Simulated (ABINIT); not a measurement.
# Fe2Ge (P6/mmm) in ABINIT: band structure with PBEsol

Aim: the band structure of Fe2Ge with PBEsol.

Everything below comes from runs of ABINIT 10.8.3 (patched build). Logs are shortened: lines on timing, memory, paths and dates and some standing lists are left out, and cuts for length are marked. The log counts tension as positive stress, the text compression.

## (1) The structure

The structure is hexagonal, space group P6/mmm (No. 191). The conventional cell has a = 4.164 Å, b = 4.164 Å, c = 2.626 Å, α = 90.00°, β = 90.00°, γ = 120.00°. Ge (site symmetry 6/mmm) has 2 Ge at 2.63 Å and 12 Fe at 2.74 Å as nearest neighbours. Fe (site symmetry -6m2) has 5 Fe at 2.40 to 2.63 Å and 6 Ge at 2.74 Å as nearest neighbours.

The cell comes from a database or a generator and needn't be the stable form of this composition.

## (2) Band structure, PBEsol, collinear spin, ferromagnetic start

Input file run.abi:

```
# Datasets: ground state, then fixed potential
ndtset 2

# Pseudopotentials
pp_dirpath "./"
pseudos "Ge.GGA_PBE-JTH.xml, Fe.GGA_PBE-JTH.xml"

# Structure
acell 4.1636340796 4.1636340796 2.626466 Angstrom
rprim
     1.0000000000     0.0000000000     0.0000000000
    -0.5000000000     0.8660254038     0.0000000000
     0.0000000000     0.0000000000     1.0000000000
ntypat 2
znucl 32 26
natom 3
typat 1 2 2
xred
     0.0000000000     0.0000000000     0.0000000000
     0.3333333333     0.6666666667     0.5000000000
     0.6666666667     0.3333333333     0.5000000000

# Plane-wave basis
ecut 707.496042 eV
pawecutdg 48.0
pawxcdev 0

# Exchange and correlation
ixc -116133

# Bands and occupations
occopt 3
tsmear 0.05 eV

# Spin
nsppol 2
spinat
     0.0000000000     0.0000000000     0.0000000000
     0.0000000000     0.0000000000     3.0000000000
     0.0000000000     0.0000000000     3.0000000000

# SCF cycle
nstep 100

# Output
iomode 3
prtwf 0
prteig 0
prtebands 0
enunit 1
prtden1 1

# Dataset 1
kptopt1 1
ngkpt1 6 6 8
nshiftk1 1
shiftk1 0.0 0.0 0.0
nband1 30
tolvrs1 1.0e-9

# Dataset 2: bands along G-M-K-G-A-L-H-A
iscf2 -2
getden2 1
nband2 36
nbdbuf2 4
tolwfr2 1.0e-11
kptopt2 -7
ndivsm2 5
prteig2 1
prtvol2 -3
kptbounds2
     0.0000000000     0.0000000000     0.0000000000
     0.5000000000     0.0000000000     0.0000000000
     0.3333333333     0.3333333333     0.0000000000
     0.0000000000     0.0000000000     0.0000000000
     0.0000000000     0.0000000000     0.5000000000
     0.5000000000     0.0000000000     0.5000000000
     0.3333333333     0.3333333333     0.5000000000
     0.0000000000     0.0000000000     0.5000000000
```

Potentials or basis: JTH PAW PBE v2.0.

Command:

```sh
abinit run.abi > log 2>&1
```

run.abo:

```text
.Version 10.8.3 of ABINIT
 DATASET    1 : space group P6/m m m (#191); Bravais hP (primitive hexag.)
================================================================================
 Values of the parameters that define the memory need for DATASET  1.
     intxc =       0    ionmov =       0      iscf =      17    lmnmax =      18
     lnmax =       6     mgfft =      40  mpssoang =       3    mqgrid =    3001
     natom =       3  nloc_mem =       2    nspden =       2   nspinor =       1
    nsppol =       2      nsym =      24    n1xccc =       1    ntypat =       2
    occopt =       3   xclevel =       2
       mpw =        1704          nfft =       38400          nkpt =          35
 PAW method is used; the additional fine FFT grid is defined by:
   mgfftf=        50    nfftf =     80000
================================================================================
================================================================================

 DATASET    2 : space group P6/m m m (#191); Bravais hP (primitive hexag.)
================================================================================
 Values of the parameters that define the memory need for DATASET  2.
     intxc =       0    ionmov =       0      iscf =      -2    lmnmax =      18
     lnmax =       6     mgfft =      40  mpssoang =       3    mqgrid =    3001
     natom =       3  nloc_mem =       2    nspden =       2   nspinor =       1
    nsppol =       2      nsym =      24    n1xccc =       1    ntypat =       2
    occopt =       3   xclevel =       2
       mpw =        1709          nfft =       38400          nkpt =          61
 PAW method is used; the additional fine FFT grid is defined by:
   mgfftf=        50    nfftf =     80000
================================================================================
================================================================================

--------------------------------------------------------------------------------
------------- Echo of variables that govern the present computation ------------
--------------------------------------------------------------------------------
 -outvars: echo values of preprocessed input variables --------
            acell      7.8681280989E+00  7.8681280989E+00  4.9633014190E+00 Bohr
              amu      7.26100000E+01  5.58470000E+01
             ecut      2.60000000E+01 Hartree
           enunit           1
           getden1          0
           getden2          1
             iscf1         17
             iscf2         -2
              ixc     -116133
           jdtset        1    2
           kptopt1          1
           kptopt2         -7
         kptrlatt        6    0    0      0    6    0      0    0    8
          kptrlen1     3.97064114E+01
          kptrlen2     3.00000000E+01
            natom           3
            nband1         30
            nband2         36
           nbdbuf1          0
           nbdbuf2          4
           ndtset           2
           ndivsm1          0
           ndivsm2          5
            ngfft          40      40      24
          ngfftdg          50      50      32
             nkpt1         35
             nkpt2         61
           nspden           2
           nsppol           2
            nstep         100
             nsym          24
           ntypat           2
           occopt           3
        pawecutdg      4.80000000E+01 Hartree
         pawxcdev           0
        prtebands           0
           prteig1          0
           prteig2          1
           prtvol1          0
           prtvol2         -3
            prtwf           0
            rprim      1.0000000000E+00  0.0000000000E+00  0.0000000000E+00
                      -5.0000000000E-01  8.6602540380E-01  0.0000000000E+00
                       0.0000000000E+00  0.0000000000E+00  1.0000000000E+00
           shiftk1     0.00000000E+00  0.00000000E+00  0.00000000E+00
           shiftk2     5.00000000E-01  5.00000000E-01  5.00000000E-01
          spgroup         191
           spinat      0.0000000000E+00  0.0000000000E+00  0.0000000000E+00
[... 1756 lines left out ...]
- [ -3.9340640,   6.8139988,   0.0000000, ]
- [  0.0000000,   0.0000000,   4.9633014, ]
lattice_lengths: [   7.86813,    7.86813,    4.96330, ]
lattice_angles: [ 90.000,  90.000, 120.000, ] # degrees, (23, 13, 12)
lattice_volume:   2.6609954E+02
convergence: {deltae:  0.000E+00, res2:  0.000E+00, residm:  9.997E-12, diffor:  0.000E+00, }
etotal    :  -3.44250402E+02
entropy   :   0.00000000E+00
fermie    :   3.75338309E-01
cartesian_stress_tensor: null
pressure_GPa: null
xred      :
- [  0.0000E+00,   1.8504E-17,   0.0000E+00, Ge]
- [  3.3333E-01,   6.6667E-01,   5.0000E-01, Fe]
- [  6.6667E-01,   3.3333E-01,   5.0000E-01, Fe]
cartesian_forces: null
force_length_stats: {min: null, max: null, mean: null, }
...

 Integrated electronic and magnetization densities in atomic spheres:
 ------------------------------------------------------------------------------------------------------------
 Radius=ratsph(iatom), smearing ratsm=  0.0000. Diff(up-dn)=approximate z local magnetic moment.
    Atom    Radius    up_density   dn_density  Total(up+dn)  Diff(up-dn)
    1 Ge   2.30477     6.180681     6.154878     12.335559     0.025802
    2 Fe   2.11532     8.420547     5.979546     14.400093     2.441001
    3 Fe   2.11532     8.420547     5.979546     14.400093     2.441001
 ------------------------------------------------------------------------------------------------------------
  Sum:                23.021774    18.113969     41.135744     4.907805
 Total magnetization (from the atomic spheres):                4.907805
 Total magnetization (exact up - dn):                          5.007512

================================================================================

 ----iterations are completed or convergence reached----

 Mean square residual over all n,k,spin=   59.901E-13; max=  99.967E-13
 reduced coordinates (array xred) for    3 atoms
       0.000000000000      0.000000000000      0.000000000000
       0.333333333333      0.666666666667      0.500000000000
       0.666666666667      0.333333333333      0.500000000000

 cartesian coordinates (angstrom) at end:
    1     -0.00000000000000     0.00000000000000     0.00000000000000
    2      0.00000000000000     2.40387525670735     1.31323300000000
    3      2.08181703980000     1.20193762835368     1.31323300000000
 length scales=  7.868128098940  7.868128098940  4.963301419009 bohr
              =  4.163634079600  4.163634079600  2.626466000000 angstroms
 Eigenvalues (   eV  ) for nkpt=  61  k points, SPIN UP:
 kpt#   1, nband= 36, wtk=  1.00000, kpt=  0.0000  0.0000  0.0000 (reduced coord)
 -77.86938  -77.80113  -44.12490  -44.08290  -44.08290  -44.07530  -43.84449  -43.84449
 -14.81710  -14.59745  -14.59745  -14.59425  -14.59425   -2.45059    5.48173    5.48173
   6.20433    7.20577    7.37681    7.37681    7.94295    7.94295    8.77045    8.77045
  10.42722   12.26635   12.26635   12.99538   12.99538   17.27375   17.96827   23.77503
  29.57816   30.80941   30.93067   31.17798
 kpt#   2, nband= 36, wtk=  1.00000, kpt=  0.0556  0.0000  0.0000 (reduced coord)
 -77.86892  -77.80159  -44.12456  -44.08352  -44.08155  -44.07563  -43.84589  -43.84386
 -14.81704  -14.59751  -14.59733  -14.59426  -14.59425   -2.42144    5.36157    5.49743
   6.23704    7.17928    7.37171    7.37831    7.93855    7.94550    8.76208    8.77497
  10.46589   11.88357   11.93761   13.35113   13.42860   17.46006   18.00997   23.77205
  29.16836   30.57712   30.62528   31.18048
 kpt#   3, nband= 36, wtk=  1.00000, kpt=  0.1111  0.0000  0.0000 (reduced coord)
 -77.86756  -77.80296  -44.12357  -44.08531  -44.07759  -44.07662  -43.84998  -43.84207
 -14.81688  -14.59771  -14.59700  -14.59429  -14.59426   -2.33527    5.06104    5.54361
   6.30194    7.09981    7.35746    7.37332    7.92608    7.95236    8.73871    8.78770
  10.47783   11.32110   11.57471   13.90166   14.14257   17.99904   18.13178   23.76160
[... 334 lines left out ...]
   5.98786    7.25484    7.37393    7.45294    7.47104    7.97377    8.08427    9.79299
   9.90264   12.51584   13.87472   15.64364   16.21958   16.68132   17.05479   17.43595
  20.01356   20.49013   21.30465   22.14496
 kpt#  60, nband= 36, wtk=  1.00000, kpt=  0.0333  0.0333  0.5000 (reduced coord)
 -77.85344  -77.78707  -44.27462  -44.21396  -44.06713  -44.06503  -43.83354  -43.83140
 -14.70535  -14.70524  -14.58569  -14.58561  -14.53821    2.56579    3.16594    6.09507
   6.10166    7.23634    7.26371    7.47568    7.53854    7.90970    7.92849    9.70438
   9.91706   13.30471   13.86137   15.33307   16.11437   17.53653   17.55384   17.69335
  19.29286   19.42853   21.13892   21.39355
 kpt#  61, nband= 36, wtk=  1.00000, kpt=  0.0000  0.0000  0.5000 (reduced coord)
 -77.85392  -77.78658  -44.27507  -44.21352  -44.06647  -44.06647  -43.83207  -43.83207
 -14.70526  -14.70526  -14.58576  -14.58576  -14.53827    2.55826    3.13015    6.14891
   6.14891    7.18083    7.18083    7.59201    7.59201    7.85098    7.85098    9.66973
   9.92181   13.85306   13.85306   14.74907   16.25001   17.78094   18.19034   18.19034
  18.68531   18.68531   21.08652   21.08652
 Eigenvalues (   eV  ) for nkpt=  61  k points, SPIN DOWN:
 kpt#   1, nband= 36, wtk=  1.00000, kpt=  0.0000  0.0000  0.0000 (reduced coord)
 -75.08420  -75.00998  -41.44780  -41.44780  -41.25549  -41.20066  -41.18505  -41.18505
 -14.80311  -14.58575  -14.58575  -14.57742  -14.57742   -2.30011    6.33303    6.33303
   7.70132    8.92196    9.04865    9.04865   10.71051   10.71051   11.03728   11.69762
  11.69762   13.82489   13.82489   13.84785   13.84785   18.16724   18.46786   24.04282
  30.23483   30.99385   31.04417   31.49270
 kpt#   2, nband= 36, wtk=  1.00000, kpt=  0.0556  0.0000  0.0000 (reduced coord)
 -75.08370  -75.01047  -41.44851  -41.44633  -41.25512  -41.20103  -41.18658  -41.18434
 -14.80305  -14.58581  -14.58563  -14.57742  -14.57742   -2.27158    6.17291    6.34315
   7.75882    8.83024    9.03717    9.08802   10.70465   10.71278   11.16569   11.68405
  11.70368   13.27153   13.28743   14.41097   14.44482   18.21504   18.62353   24.03425
  29.74416   30.75418   30.80069   31.48467
 kpt#   3, nband= 36, wtk=  1.00000, kpt=  0.1111  0.0000  0.0000 (reduced coord)
 -75.08222  -75.01196  -41.45052  -41.44200  -41.25403  -41.20212  -41.19109  -41.18231
 -14.80288  -14.58601  -14.58530  -14.57745  -14.57743   -2.18725    5.78161    6.37256
   7.87387    8.63997    9.00457    9.12346   10.68812   10.71821   11.50917   11.64714
  11.72071   12.77361   12.79668   14.95128   15.11357   18.35335   19.08504   24.00682
[... 335 lines left out ...]
  12.11479   13.40987   14.89226   16.57497   16.74732   17.45863   17.78676   18.07476
  20.84466   21.23327   22.26740   23.03736
 kpt#  60, nband= 36, wtk=  1.00000, kpt=  0.0333  0.0333  0.5000 (reduced coord)
 -75.06691  -74.99481  -41.42992  -41.42761  -41.42343  -41.35495  -41.17287  -41.17051
 -14.68799  -14.68788  -14.57404  -14.57395  -14.52493    2.68109    3.52523    8.14893
   8.15435    9.24974    9.25419    9.27013    9.37096    9.90874    9.92057   11.46390
  12.12831   14.15569   14.87045   15.85529   16.92792   18.24481   18.29567   18.41192
  20.11386   20.22117   22.14217   22.36664
 kpt#  61, nband= 36, wtk=  1.00000, kpt=  0.0000  0.0000  0.5000 (reduced coord)
 -75.06744  -74.99427  -41.42918  -41.42918  -41.42394  -41.35445  -41.17125  -41.17125
 -14.68790  -14.68790  -14.57410  -14.57410  -14.52500    2.66717    3.49097    8.27363
   8.27363    9.11431    9.11431    9.39527    9.39527    9.87138    9.87138   11.39908
  12.13288   14.86172   14.86172   15.09755   17.00860   18.44023   18.90031   18.90031
  19.54572   19.54572   22.10268   22.10268

== END DATASET(S) ==============================================================
================================================================================

 -outvars: echo values of variables after computation  --------
            acell      7.8681280989E+00  7.8681280989E+00  4.9633014190E+00 Bohr
           etotal1    -3.4425040181E+02
            fcart1    -2.2814788891E-29 -1.3172124507E-29 -0.0000000000E+00
                       4.5629577782E-29  1.0537699606E-28 -0.0000000000E+00
                      -2.2814788891E-29 -9.2204871552E-29 -0.0000000000E+00
            rprim      1.0000000000E+00  0.0000000000E+00  0.0000000000E+00
                      -5.0000000000E-01  8.6602540380E-01  0.0000000000E+00
                       0.0000000000E+00  0.0000000000E+00  1.0000000000E+00
           strten1     2.6339494376E-04  2.6339494182E-04  1.6889011456E-04
                       0.0000000000E+00  0.0000000000E+00  0.0000000000E+00
           xangst     -3.8521353511E-17  6.6720941458E-17  0.0000000000E+00
                       9.0387925527E-18  2.4038752567E+00  1.3132330000E+00
                       2.0818170398E+00  1.2019376284E+00  1.3132330000E+00
             xred      0.0000000000E+00  1.8503717077E-17  0.0000000000E+00
                       3.3333333333E-01  6.6666666667E-01  5.0000000000E-01
                       6.6666666667E-01  3.3333333333E-01  5.0000000000E-01
 Calculation completed.
```

Run time: 6.7 min. Hardware: 1 thread of Arm Neoverse V1, shared host; peak memory 0.26 GiB.

What came out:

```yaml
Free_energy: -9367.5306 eV
Pressure: -6.8 GPa
Band_gap_on_the_k_mesh: none (metal or under the smearing width)
Net_moment: 5.01 μB per cell
Site_moments: Ge +0.03; Fe +2.44 μB
Valence_electrons_inside_the_program's_atomic_spheres: Ge 12.34; Fe 14.40
```

Stress tensor (GPa, compression positive):
```
-7.75  0.00  0.00
 0.00 -7.75  0.00
 0.00  0.00 -4.97
```

Levels at the corners of the path, in eV from the Fermi level:
Spin up:
| point | band 21 | band 22 | band 23 | band 24 | band 25 | band 26 | band 27 | band 28 | band 29 | band 30 |
| --- | --- | --- | --- | --- | --- | --- | --- | --- | --- | --- |
| Γ | -2.27 | -2.27 | -1.44 | -1.44 | 0.21 | 2.05 | 2.05 | 2.78 | 2.78 | 7.06 |
| M | -2.40 | -2.25 | -1.63 | -1.33 | -1.31 | -0.92 | 2.05 | 9.40 | 9.52 | 10.47 |
| K | -2.56 | -2.55 | -1.90 | -1.90 | -1.25 | -0.61 | 5.87 | 6.63 | 6.63 | 9.55 |
| Γ | -2.27 | -2.27 | -1.44 | -1.44 | 0.21 | 2.05 | 2.05 | 2.78 | 2.78 | 7.06 |
| A | -2.62 | -2.36 | -2.36 | -0.54 | -0.29 | 3.64 | 3.64 | 4.54 | 6.04 | 7.57 |
| L | -2.12 | -1.42 | -1.10 | -0.64 | -0.61 | -0.12 | 2.28 | 3.66 | 3.70 | 3.91 |
| H | -1.97 | -1.69 | -1.24 | -1.24 | -0.52 | 0.58 | 0.58 | 2.36 | 2.36 | 8.33 |
| A | -2.62 | -2.36 | -2.36 | -0.54 | -0.29 | 3.64 | 3.64 | 4.54 | 6.04 | 7.57 |
Spin down:
| point | band 17 | band 18 | band 19 | band 20 | band 21 | band 22 | band 23 | band 24 |
| --- | --- | --- | --- | --- | --- | --- | --- | --- |
| Γ | -2.51 | -1.29 | -1.16 | -1.16 | 0.50 | 0.50 | 0.82 | 1.48 |
| M | -3.07 | -1.68 | -1.49 | -1.39 | 0.33 | 0.44 | 0.83 | 1.25 |
| K | -1.70 | -1.48 | -1.48 | -0.84 | -0.84 | 0.09 | 0.92 | 0.92 |
| Γ | -2.51 | -1.29 | -1.16 | -1.16 | 0.50 | 0.50 | 0.82 | 1.48 |
| A | -1.94 | -1.10 | -1.10 | -0.82 | -0.82 | -0.34 | -0.34 | 1.19 |
| L | -3.38 | -2.09 | -1.35 | -1.13 | 0.62 | 0.64 | 1.17 | 1.48 |
| H | -3.46 | -1.48 | -1.48 | -0.67 | 0.24 | 0.67 | 0.67 | 0.84 |
| A | -1.94 | -1.10 | -1.10 | -0.82 | -0.82 | -0.34 | -0.34 | 1.19 |

Caveat: the PAW data sets were made with another functional, which shifts forces and pressure a little.

## (3) The reference run

An earlier run on the cell as given: functional PBE; potentials or basis JTH PAW PBE v2.0; cutoff 707 eV; k mesh 7 × 7 × 10; occupations fermi-dirac, width 0.05 eV; collinear spin, ferromagnetic start; starting moments [0.0, 3.0, 3.0] μB.

- Pressure: 0.3 GPa
- Band gap on the k mesh: none (metal or under the smearing width)
- Net moment: 5.10 μB per cell
- Site moments: Ge +0.01; Fe +2.50 μB
- Valence electrons inside the program's atomic spheres: Ge 12.33; Fe 14.40
